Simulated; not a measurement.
# GaCF (singlet): PBE, BLYP, r2SCAN, B97M-V, PBE0, B3LYP, wB97M-V, B2PLYP over vertical spin and charge gaps, def2-QZVPP

Aim: run GaCF (singlet) with these functionals over vertical spin and charge gaps, and hold them against the top wave-function level at the same points.

The runs use an electronic-structure code, Gaussian basis; def2-QZVPP, all electrons in the functionals, frozen cores in the correlation of double hybrids and RPA.

Plan: PBE, BLYP, r2SCAN, B97M-V, PBE0, B3LYP, wB97M-V, B2PLYP, at charge 0, singlet; charge 0, triplet; charge 1, doublet.

6 further runs of the same task are left out: 6 set aside as unsound or not needed.

### 1 What is computed

The geometry is a PBE0/def2-TZVP stationary point (not a proven minimum). No spin-orbit coupling is included. The filled d shell of Ga may be among the frozen orbitals whatever the setting's name suggests; the logs give the count.

3 atoms, charge 0, spin multiplicity 1.

Atoms are counted from 1 here; the program's logs count them from 0.

Bond lengths: C1–Ga2 1.921 Å, Ga2–F3 1.736 Å. Angles: C1–Ga2–F3 180.0°.

Coordinates:

| atom | x (Å) | y (Å) | z (Å) |
| --- | --- | --- | --- |
| C1 | 0.0000 | 0.0000 | 1.8596 |
| Ga2 | 0.0000 | 0.0000 | -0.0616 |
| F3 | 0.0000 | 0.0000 | -1.7980 |

No dispersion term is added; B97M-V, wB97M-V hold VV10 nonlocal correlation. B3LYP takes the VWN-RPA correlation.

The geometry shown and the zero of energy belong to the point charge 0, singlet. The yardstick, RCCSD(T), and other wave-function levels (R restricted, U unrestricted, valence and pair active spaces) come from earlier runs.

### 2 PBE, charge 0, singlet

in.yaml

```yaml
crystal:
  periodic: [false, false, false]
  atoms:
    - {symbol: C, position_ang: [0.000000, 0.000000, 1.859600]}
    - {symbol: Ga, position_ang: [0.000000, 0.000000, -0.061600]}
    - {symbol: F, position_ang: [0.000000, 0.000000, -1.798000]}
basis:
  gaussian: {orbitals: "def2-QZVPP.json"}
magnetization: {spin_polarized: true, initial_magnetization: 0}
hamiltonian: {xc: {name: PBE}}
output: {orbitals: {seedname: orbitals}}
```

Command:

```
$ dft run in.yaml --threads 1 --pin off --events-out ev --progress --plain --max-ram 2393MiB
```

The log of the run:

```text
Functional definition: PBE
  name "PBE"
  cite "Perdew, Burke & Ernzerhof, Phys. Rev. Lett. 77, 3865 (1996) doi:10.1103/PhysRevLett.77.3865"
  parent pbe
  parameter kappa = 0.804
  parameter beta = 0.06672455060314922
  exchange = pbe_x(kappa = kappa, mu = beta*pi^2/3)
  correlation = pbe_c(beta = beta)
863 factors; their error is unknown
mean field evaluation 1: about -56108.3471 eV, gradient 4.9e1 eV
mean field evaluation 2: about -56055.2888 eV, gradient 1.1e2 eV
mean field evaluation 4: about -56113.5825 eV, gradient 2.7e1 eV
mean field evaluation 8: about -56117.6122 eV, gradient 3.7e0 eV
mean field evaluation 16: about -56117.6754 eV, gradient 1.5e-3 eV
mean field evaluation 32: about -56113.9539 eV, gradient 2.6e1 eV
mean field evaluation 64: about -56117.6753 eV, gradient 1.3e-1 eV
mean field evaluation 96: about -56118.7177 eV, gradient 3.6e-4 eV
mean field evaluation 128: about -56115.7640 eV, gradient 7.5e-1 eV
mean field -56118.71734964 eV, -2062.3248239664 hartree, gradient 2.9e-5 eV, S^2 1.004892; 11 other end points of the search recorded, 0 dependent functions left out
reference -56118.71739302 eV, -2062.3248255607 hartree; 23, 23 occupied and 180, 180 virtual orbitals, 863 factors
Total energy: -56118.71739302 eV, -2062.3248255607 hartree
```

It took 29 s on 1 thread of Intel Xeon 6975P-C, shared host; peak memory 0.52 GiB.

From the report: ⟨S²⟩ of the determinant 1.005 (pure singlet: 0.00). The determinant is far from a pure spin state, so its energy mixes those of several spin states (harmless only where they are near-degenerate, as at dissociation).

### 3 PBE, charge 0, triplet

Changes to in.yaml since step 2:

```diff
@@ -8,3 +8,3 @@
   gaussian: {orbitals: "def2-QZVPP.json"}
-magnetization: {spin_polarized: true, initial_magnetization: 0}
+magnetization: {spin_polarized: true, initial_magnetization: 2}
 hamiltonian: {xc: {name: PBE}}
```

Launched as before.

The log of the run:

```text
Functional definition: PBE
  name "PBE"
  cite "Perdew, Burke & Ernzerhof, Phys. Rev. Lett. 77, 3865 (1996) doi:10.1103/PhysRevLett.77.3865"
  parent pbe
  parameter kappa = 0.804
  parameter beta = 0.06672455060314922
  exchange = pbe_x(kappa = kappa, mu = beta*pi^2/3)
  correlation = pbe_c(beta = beta)
863 factors; their error is unknown
mean field evaluation 1: about -56110.0773 eV, gradient 4.8e1 eV
mean field evaluation 2: about -56045.3079 eV, gradient 1.1e2 eV
mean field evaluation 4: about -56113.2206 eV, gradient 3.2e1 eV
mean field evaluation 8: about -56119.0213 eV, gradient 1.4e-1 eV
mean field evaluation 16: about -56119.0149 eV, gradient 4.6e-4 eV
mean field -56119.01486075 eV, -2062.3357572981 hartree, gradient 2.5e-5 eV, S^2 2.004935; 0 other end points of the search recorded, 0 dependent functions left out
reference -56119.01490559 eV, -2062.3357589458 hartree; 24, 22 occupied and 179, 181 virtual orbitals, 863 factors
Total energy: -56119.01490559 eV, -2062.3357589458 hartree
```

It took 3.1 s on 1 thread of Intel Xeon 6975P-C, shared host; peak memory 0.26 GiB.

From the report: ⟨S²⟩ of the determinant 2.005 (pure triplet: 2.00).

From charge 0, singlet: -6.9 kcal/mol.

### 4 PBE, charge 1, doublet

Changes to in.yaml since step 3:

```diff
@@ -8,3 +8,4 @@
   gaussian: {orbitals: "def2-QZVPP.json"}
-magnetization: {spin_polarized: true, initial_magnetization: 2}
+total_charge: 1
+magnetization: {spin_polarized: true, initial_magnetization: 1}
 hamiltonian: {xc: {name: PBE}}
```

Same command.

The log of the run, cut to the lines that bear on the results:

```text
Functional definition: PBE
  name "PBE"
  cite "Perdew, Burke & Ernzerhof, Phys. Rev. Lett. 77, 3865 (1996) doi:10.1103/PhysRevLett.77.3865"
  parent pbe
[...]
863 factors; their error is unknown
[...]
mean field -56109.29136804 eV, -2061.9784255320 hartree, gradient 1.9e-5 eV, S^2 1.087480; 12 other end points of the search recorded, 0 dependent functions left out
reference -56109.29140653 eV, -2061.9784269464 hartree; 23, 22 occupied and 180, 181 virtual orbitals, 863 factors
Total energy: -56109.29140653 eV, -2061.9784269464 hartree
```

Wall time 19 s (1 thread of Intel Xeon 6975P-C, shared host); peak memory 0.47 GiB.

From the report: ⟨S²⟩ of the determinant 1.087 (pure doublet: 0.75).

From charge 0, singlet: +217.4 kcal/mol.

### 5 BLYP, charge 0, singlet

Changes to in.yaml since step 4:

```diff
@@ -8,5 +8,3 @@
   gaussian: {orbitals: "def2-QZVPP.json"}
-total_charge: 1
-magnetization: {spin_polarized: true, initial_magnetization: 1}
-hamiltonian: {xc: {name: PBE}}
-output: {orbitals: {seedname: orbitals}}
+magnetization: {spin_polarized: true, initial_magnetization: 0}
+hamiltonian: {xc: {name: BLYP}}
```

The command is unchanged.

The log of the run, cut to the lines that bear on the results:

```text
Functional definition: BLYP
  name "BLYP"
  cite "Becke, Phys. Rev. A 38, 3098 (1988) doi:10.1103/PhysRevA.38.3098"
  cite "Lee, Yang & Parr, Phys. Rev. B 37, 785 (1988) doi:10.1103/PhysRevB.37.785"
[...]
863 factors; their error is unknown
[...]
mean field -56132.30701111 eV, -2062.8242348140 hartree, gradient 2.0e-5 eV, S^2 1.003845; 11 other end points of the search recorded, 0 dependent functions left out
reference -56132.30729956 eV, -2062.8242454142 hartree; 23, 23 occupied and 180, 180 virtual orbitals, 863 factors
Total energy: -56132.30729956 eV, -2062.8242454142 hartree
```

Wall time 29 s (1 thread of Intel Xeon 6975P-C, shared host); peak memory 0.51 GiB.

From the report: ⟨S²⟩ of the determinant 1.004 (pure singlet: 0.00). The determinant is far from a pure spin state, so its energy mixes those of several spin states (harmless only where they are near-degenerate, as at dissociation).

### 6 BLYP, charge 0, triplet

Changes to in.yaml since step 5:

```diff
@@ -8,3 +8,3 @@
   gaussian: {orbitals: "def2-QZVPP.json"}
-magnetization: {spin_polarized: true, initial_magnetization: 0}
+magnetization: {spin_polarized: true, initial_magnetization: 2}
 hamiltonian: {xc: {name: BLYP}}
```

Same command.

The log of the run:

```text
Functional definition: BLYP
  name "BLYP"
  cite "Becke, Phys. Rev. A 38, 3098 (1988) doi:10.1103/PhysRevA.38.3098"
  cite "Lee, Yang & Parr, Phys. Rev. B 37, 785 (1988) doi:10.1103/PhysRevB.37.785"
  parameter beta = 0.0042
  parameter a = 0.04918
  parameter b = 0.132
  parameter c = 0.2533
  parameter d = 0.349
  exchange = b88_x(beta = beta)
  correlation = lyp_c(a = a, b = b, c = c, d = d)
863 factors; their error is unknown
mean field evaluation 1: about -56122.7168 eV, gradient 5.1e1 eV
mean field evaluation 2: about -56052.0826 eV, gradient 1.2e2 eV
mean field evaluation 4: about -56124.3210 eV, gradient 3.8e1 eV
mean field evaluation 8: about -56132.5615 eV, gradient 1.3e-1 eV
mean field evaluation 16: about -56132.5543 eV, gradient 4.4e-4 eV
mean field -56132.55431948 eV, -2062.8333232289 hartree, gradient 1.3e-5 eV, S^2 2.004724; 0 other end points of the search recorded, 0 dependent functions left out
reference -56132.55460963 eV, -2062.8333338917 hartree; 24, 22 occupied and 179, 181 virtual orbitals, 863 factors
Total energy: -56132.55460963 eV, -2062.8333338917 hartree
```

Run time: 3.5 s. Hardware: 1 thread of Intel Xeon 6975P-C, shared host; peak memory 0.26 GiB.

From the report: ⟨S²⟩ of the determinant 2.005 (pure triplet: 2.00).

From charge 0, singlet: -5.7 kcal/mol.

### 7 BLYP, charge 1, doublet

Changes to in.yaml since step 6:

```diff
@@ -8,3 +8,4 @@
   gaussian: {orbitals: "def2-QZVPP.json"}
-magnetization: {spin_polarized: true, initial_magnetization: 2}
+total_charge: 1
+magnetization: {spin_polarized: true, initial_magnetization: 1}
 hamiltonian: {xc: {name: BLYP}}
```

Same command.

The log of the run, cut to the lines that bear on the results:

```text
Functional definition: BLYP
  name "BLYP"
  cite "Becke, Phys. Rev. A 38, 3098 (1988) doi:10.1103/PhysRevA.38.3098"
  cite "Lee, Yang & Parr, Phys. Rev. B 37, 785 (1988) doi:10.1103/PhysRevB.37.785"
[...]
863 factors; their error is unknown
[...]
mean field -56122.98916830 eV, -2062.4818104067 hartree, gradient 2.1e-5 eV, S^2 0.965376; 11 other end points of the search recorded, 0 dependent functions left out
reference -56122.98944681 eV, -2062.4818206418 hartree; 23, 22 occupied and 180, 181 virtual orbitals, 863 factors
Total energy: -56122.98944681 eV, -2062.4818206418 hartree
```

It took 20 s on 1 thread of Intel Xeon 6975P-C, shared host; peak memory 0.5 GiB.

From the report: ⟨S²⟩ of the determinant 0.965 (pure doublet: 0.75).

From charge 0, singlet: +214.9 kcal/mol.

### 8 r2SCAN, charge 0, singlet

Changes to in.yaml since step 7:

```diff
@@ -8,4 +8,3 @@
   gaussian: {orbitals: "def2-QZVPP.json"}
-total_charge: 1
-magnetization: {spin_polarized: true, initial_magnetization: 1}
-hamiltonian: {xc: {name: BLYP}}
+magnetization: {spin_polarized: true, initial_magnetization: 0}
+hamiltonian: {xc: {name: r2SCAN}}
```

The command is unchanged.

The log of the run, cut to the lines that bear on the results:

```text
Functional definition: r2SCAN
  name "r2SCAN"
  cite "Furness, Kaplan, Ning, Perdew & Sun, J. Phys. Chem. Lett. 11, 8208 (2020) doi:10.1021/acs.jpclett.0c02405"
  cite "Furness, Kaplan, Ning, Perdew & Sun, J. Phys. Chem. Lett. 11, 9248 (2020) doi:10.1021/acs.jpclett.0c03077"
  parent r2scan
[...]
863 factors; their error is unknown
[...]
mean field -56128.41239939 eV, -2062.6811104734 hartree, gradient 3.2e-5 eV, S^2 1.010641; 4 other end points of the search recorded, 0 dependent functions left out
reference -56128.41241746 eV, -2062.6811111371 hartree; 23, 23 occupied and 180, 180 virtual orbitals, 863 factors
Total energy: -56128.41241746 eV, -2062.6811111371 hartree
```

It took 22 s on 1 thread of Intel Xeon 6975P-C, shared host; peak memory 0.46 GiB.

From the report: ⟨S²⟩ of the determinant 1.011 (pure singlet: 0.00). The determinant is far from a pure spin state, so its energy mixes those of several spin states (harmless only where they are near-degenerate, as at dissociation).

### 9 r2SCAN, charge 0, triplet

Changes to in.yaml since step 8:

```diff
@@ -8,3 +8,3 @@
   gaussian: {orbitals: "def2-QZVPP.json"}
-magnetization: {spin_polarized: true, initial_magnetization: 0}
+magnetization: {spin_polarized: true, initial_magnetization: 2}
 hamiltonian: {xc: {name: r2SCAN}}
```

The command is unchanged.

The log of the run:

```text
Functional definition: r2SCAN
  name "r2SCAN"
  cite "Furness, Kaplan, Ning, Perdew & Sun, J. Phys. Chem. Lett. 11, 8208 (2020) doi:10.1021/acs.jpclett.0c02405"
  cite "Furness, Kaplan, Ning, Perdew & Sun, J. Phys. Chem. Lett. 11, 9248 (2020) doi:10.1021/acs.jpclett.0c03077"
  parent r2scan
  parameter k0 = 0.174
  parameter k1 = 0.065
  parameter a1 = 4.9479
  exchange = r2scan_x(k0 = k0, k1 = k1, a1 = a1)
  correlation = r2scan_c
863 factors; their error is unknown
mean field evaluation 1: about -56121.6473 eV, gradient 4.2e1 eV
mean field evaluation 2: about -56085.5358 eV, gradient 9.2e1 eV
mean field evaluation 4: about -56127.3909 eV, gradient 1.7e1 eV
mean field evaluation 8: about -56128.6601 eV, gradient 6.1e-2 eV
mean field evaluation 16: about -56128.6526 eV, gradient 1.4e-4 eV
mean field -56128.65255427 eV, -2062.6899360022 hartree, gradient 3.4e-5 eV, S^2 2.008220; 0 other end points of the search recorded, 0 dependent functions left out
reference -56128.65257229 eV, -2062.6899366646 hartree; 24, 22 occupied and 179, 181 virtual orbitals, 863 factors
Total energy: -56128.65257229 eV, -2062.6899366646 hartree
```

It took 6.5 s on 1 thread of Intel Xeon 6975P-C, shared host; peak memory 0.43 GiB.

From the report: ⟨S²⟩ of the determinant 2.008 (pure triplet: 2.00).

From charge 0, singlet: -5.5 kcal/mol.

### 10 r2SCAN, charge 1, doublet

Changes to in.yaml since step 9:

```diff
@@ -8,3 +8,4 @@
   gaussian: {orbitals: "def2-QZVPP.json"}
-magnetization: {spin_polarized: true, initial_magnetization: 2}
+total_charge: 1
+magnetization: {spin_polarized: true, initial_magnetization: 1}
 hamiltonian: {xc: {name: r2SCAN}}
```

Launched as before.

The log of the run, cut to the lines that bear on the results:

```text
Functional definition: r2SCAN
  name "r2SCAN"
  cite "Furness, Kaplan, Ning, Perdew & Sun, J. Phys. Chem. Lett. 11, 8208 (2020) doi:10.1021/acs.jpclett.0c02405"
  cite "Furness, Kaplan, Ning, Perdew & Sun, J. Phys. Chem. Lett. 11, 9248 (2020) doi:10.1021/acs.jpclett.0c03077"
  parent r2scan
[...]
863 factors; their error is unknown
[...]
mean field -56118.98721861 eV, -2062.3347414680 hartree, gradient 2.0e-5 eV, S^2 1.305927; 7 other end points of the search recorded, 0 dependent functions left out
reference -56118.98723088 eV, -2062.3347419192 hartree; 23, 22 occupied and 180, 181 virtual orbitals, 863 factors
Total energy: -56118.98723088 eV, -2062.3347419192 hartree
```

Run time: 26 s. Hardware: 1 thread of Intel Xeon 6975P-C, shared host; peak memory 0.46 GiB.

From the report: ⟨S²⟩ of the determinant 1.306 (pure doublet: 0.75). The determinant is far from a pure spin state, so its energy mixes those of several spin states (harmless only where they are near-degenerate, as at dissociation).

From charge 0, singlet: +217.3 kcal/mol.

### 11 B97M-V, charge 0, singlet

Changes to in.yaml since step 10:

```diff
@@ -8,4 +8,3 @@
   gaussian: {orbitals: "def2-QZVPP.json"}
-total_charge: 1
-magnetization: {spin_polarized: true, initial_magnetization: 1}
-hamiltonian: {xc: {name: r2SCAN}}
+magnetization: {spin_polarized: true, initial_magnetization: 0}
+hamiltonian: {xc: {name: B97M-V}}
```

The command is unchanged.

The log of the run, cut to the lines that bear on the results:

```text
Functional definition: B97M-V
  name "B97M-V"
  cite "Mardirossian & Head-Gordon, J. Chem. Phys. 142, 074111 (2015) doi:10.1063/1.4907719"
  cite "Becke, J. Chem. Phys. 107, 8554 (1997) doi:10.1063/1.475007"
  cite "Vydrov & Van Voorhis, J. Chem. Phys. 133, 244103 (2010) doi:10.1063/1.3521275"
  # Of w^i u^j: cxij and so on, Table III.
[...]
  gx(w, u) = cx00 + cx01*u + cx02*u^2 + (cx10 + cx11*u)*w
  gss(w, u) = css00 + css02*u^2 + css10*w + (css32*w^3 + css42*w^4)*u^2
  gos(w, u) = cos00 + cos01*u + cos03*u^3 + cos10*w + cos32*w^3*u^2
[...]
      + integral(e_c_pw_mod_opposite_spin*gos(b97_w_opposite, b97_u_opposite)) + vv10(b, c)
863 factors; their error is unknown
[...]
mean field -56119.15355340 eV, -2062.3408541590 hartree, gradient 5.9e-5 eV, S^2 1.005212; 8 other end points of the search recorded, 0 dependent functions left out
reference -56119.15361659 eV, -2062.3408564811 hartree; 23, 23 occupied and 180, 180 virtual orbitals, 863 factors
Total energy: -56119.15361659 eV, -2062.3408564811 hartree
```

Run time: 66 s. Hardware: 1 thread of Intel Xeon 6975P-C, shared host; peak memory 0.63 GiB.

From the report: ⟨S²⟩ of the determinant 1.005 (pure singlet: 0.00). The determinant is far from a pure spin state, so its energy mixes those of several spin states (harmless only where they are near-degenerate, as at dissociation).

### 12 B97M-V, charge 0, triplet

Changes to in.yaml since step 11:

```diff
@@ -8,3 +8,3 @@
   gaussian: {orbitals: "def2-QZVPP.json"}
-magnetization: {spin_polarized: true, initial_magnetization: 0}
+magnetization: {spin_polarized: true, initial_magnetization: 2}
 hamiltonian: {xc: {name: B97M-V}}
```

The command is unchanged.

The log of the run, cut to the lines that bear on the results:

```text
Functional definition: B97M-V
  name "B97M-V"
  cite "Mardirossian & Head-Gordon, J. Chem. Phys. 142, 074111 (2015) doi:10.1063/1.4907719"
  cite "Becke, J. Chem. Phys. 107, 8554 (1997) doi:10.1063/1.475007"
  cite "Vydrov & Van Voorhis, J. Chem. Phys. 133, 244103 (2010) doi:10.1063/1.3521275"
  # Of w^i u^j: cxij and so on, Table III.
[...]
  gx(w, u) = cx00 + cx01*u + cx02*u^2 + (cx10 + cx11*u)*w
  gss(w, u) = css00 + css02*u^2 + css10*w + (css32*w^3 + css42*w^4)*u^2
  gos(w, u) = cos00 + cos01*u + cos03*u^3 + cos10*w + cos32*w^3*u^2
[...]
      + integral(e_c_pw_mod_opposite_spin*gos(b97_w_opposite, b97_u_opposite)) + vv10(b, c)
863 factors; their error is unknown
[...]
mean field -56119.54952128 eV, -2062.3554057100 hartree, gradient 1.3e-5 eV, S^2 2.012988; 0 other end points of the search recorded, 0 dependent functions left out
reference -56119.54958561 eV, -2062.3554080741 hartree; 24, 22 occupied and 179, 181 virtual orbitals, 863 factors
Total energy: -56119.54958561 eV, -2062.3554080741 hartree
```

Wall time 9 s (1 thread of Intel Xeon 6975P-C, shared host); peak memory 0.35 GiB.

From the report: ⟨S²⟩ of the determinant 2.013 (pure triplet: 2.00).

From charge 0, singlet: -9.1 kcal/mol.

### 13 B97M-V, charge 1, doublet

Changes to in.yaml since step 12:

```diff
@@ -8,3 +8,4 @@
   gaussian: {orbitals: "def2-QZVPP.json"}
-magnetization: {spin_polarized: true, initial_magnetization: 2}
+total_charge: 1
+magnetization: {spin_polarized: true, initial_magnetization: 1}
 hamiltonian: {xc: {name: B97M-V}}
```

Launched as before.

The log of the run, cut to the lines that bear on the results:

```text
Functional definition: B97M-V
  name "B97M-V"
  cite "Mardirossian & Head-Gordon, J. Chem. Phys. 142, 074111 (2015) doi:10.1063/1.4907719"
  cite "Becke, J. Chem. Phys. 107, 8554 (1997) doi:10.1063/1.475007"
  cite "Vydrov & Van Voorhis, J. Chem. Phys. 133, 244103 (2010) doi:10.1063/1.3521275"
  # Of w^i u^j: cxij and so on, Table III.
[...]
  gx(w, u) = cx00 + cx01*u + cx02*u^2 + (cx10 + cx11*u)*w
  gss(w, u) = css00 + css02*u^2 + css10*w + (css32*w^3 + css42*w^4)*u^2
  gos(w, u) = cos00 + cos01*u + cos03*u^3 + cos10*w + cos32*w^3*u^2
[...]
      + integral(e_c_pw_mod_opposite_spin*gos(b97_w_opposite, b97_u_opposite)) + vv10(b, c)
863 factors; their error is unknown
[...]
mean field -56109.86839999 eV, -2061.9996310648 hartree, gradient 2.6e-5 eV, S^2 0.964394; 5 other end points of the search recorded, 0 dependent functions left out
reference -56109.86845339 eV, -2061.9996330272 hartree; 23, 22 occupied and 180, 181 virtual orbitals, 863 factors
Total energy: -56109.86845339 eV, -2061.9996330272 hartree
```

It took 37 s on 1 thread of Intel Xeon 6975P-C, shared host; peak memory 0.57 GiB.

From the report: ⟨S²⟩ of the determinant 0.964 (pure doublet: 0.75).

From charge 0, singlet: +214.1 kcal/mol.

### 14 PBE0, charge 0, singlet

Changes to in.yaml since step 13:

```diff
@@ -8,4 +8,4 @@
   gaussian: {orbitals: "def2-QZVPP.json"}
-total_charge: 1
-magnetization: {spin_polarized: true, initial_magnetization: 1}
-hamiltonian: {xc: {name: B97M-V}}
+magnetization: {spin_polarized: true, initial_magnetization: 0}
+hamiltonian: {xc: {name: PBE0}}
+output: {orbitals: {seedname: orbitals}}
```

Launched as before.

The log of the run, cut to the lines that bear on the results:

```text
Functional definition: PBE0
  name "PBE0"
  cite "Adamo & Barone, J. Chem. Phys. 110, 6158 (1999) doi:10.1063/1.478522"
  cite "Perdew, Burke & Ernzerhof, Phys. Rev. Lett. 77, 3865 (1996) doi:10.1103/PhysRevLett.77.3865"
  parent pbe
[...]
930 factors; their error is unknown
[...]
mean field -56119.42640417 eV, -2062.3508812398 hartree, gradient 3.3e-5 eV, S^2 1.006485; 6 other end points of the search recorded, 0 dependent functions left out
reference -56119.42643646 eV, -2062.3508824265 hartree; 23, 23 occupied and 180, 180 virtual orbitals, 930 factors
Total energy: -56119.42643646 eV, -2062.3508824265 hartree
```

Wall time 35 s (1 thread of Intel Xeon 6975P-C, shared host); peak memory 0.65 GiB.

From the report: ⟨S²⟩ of the determinant 1.006 (pure singlet: 0.00). The determinant is far from a pure spin state, so its energy mixes those of several spin states (harmless only where they are near-degenerate, as at dissociation).

(Part 1 of 2 ends here.)
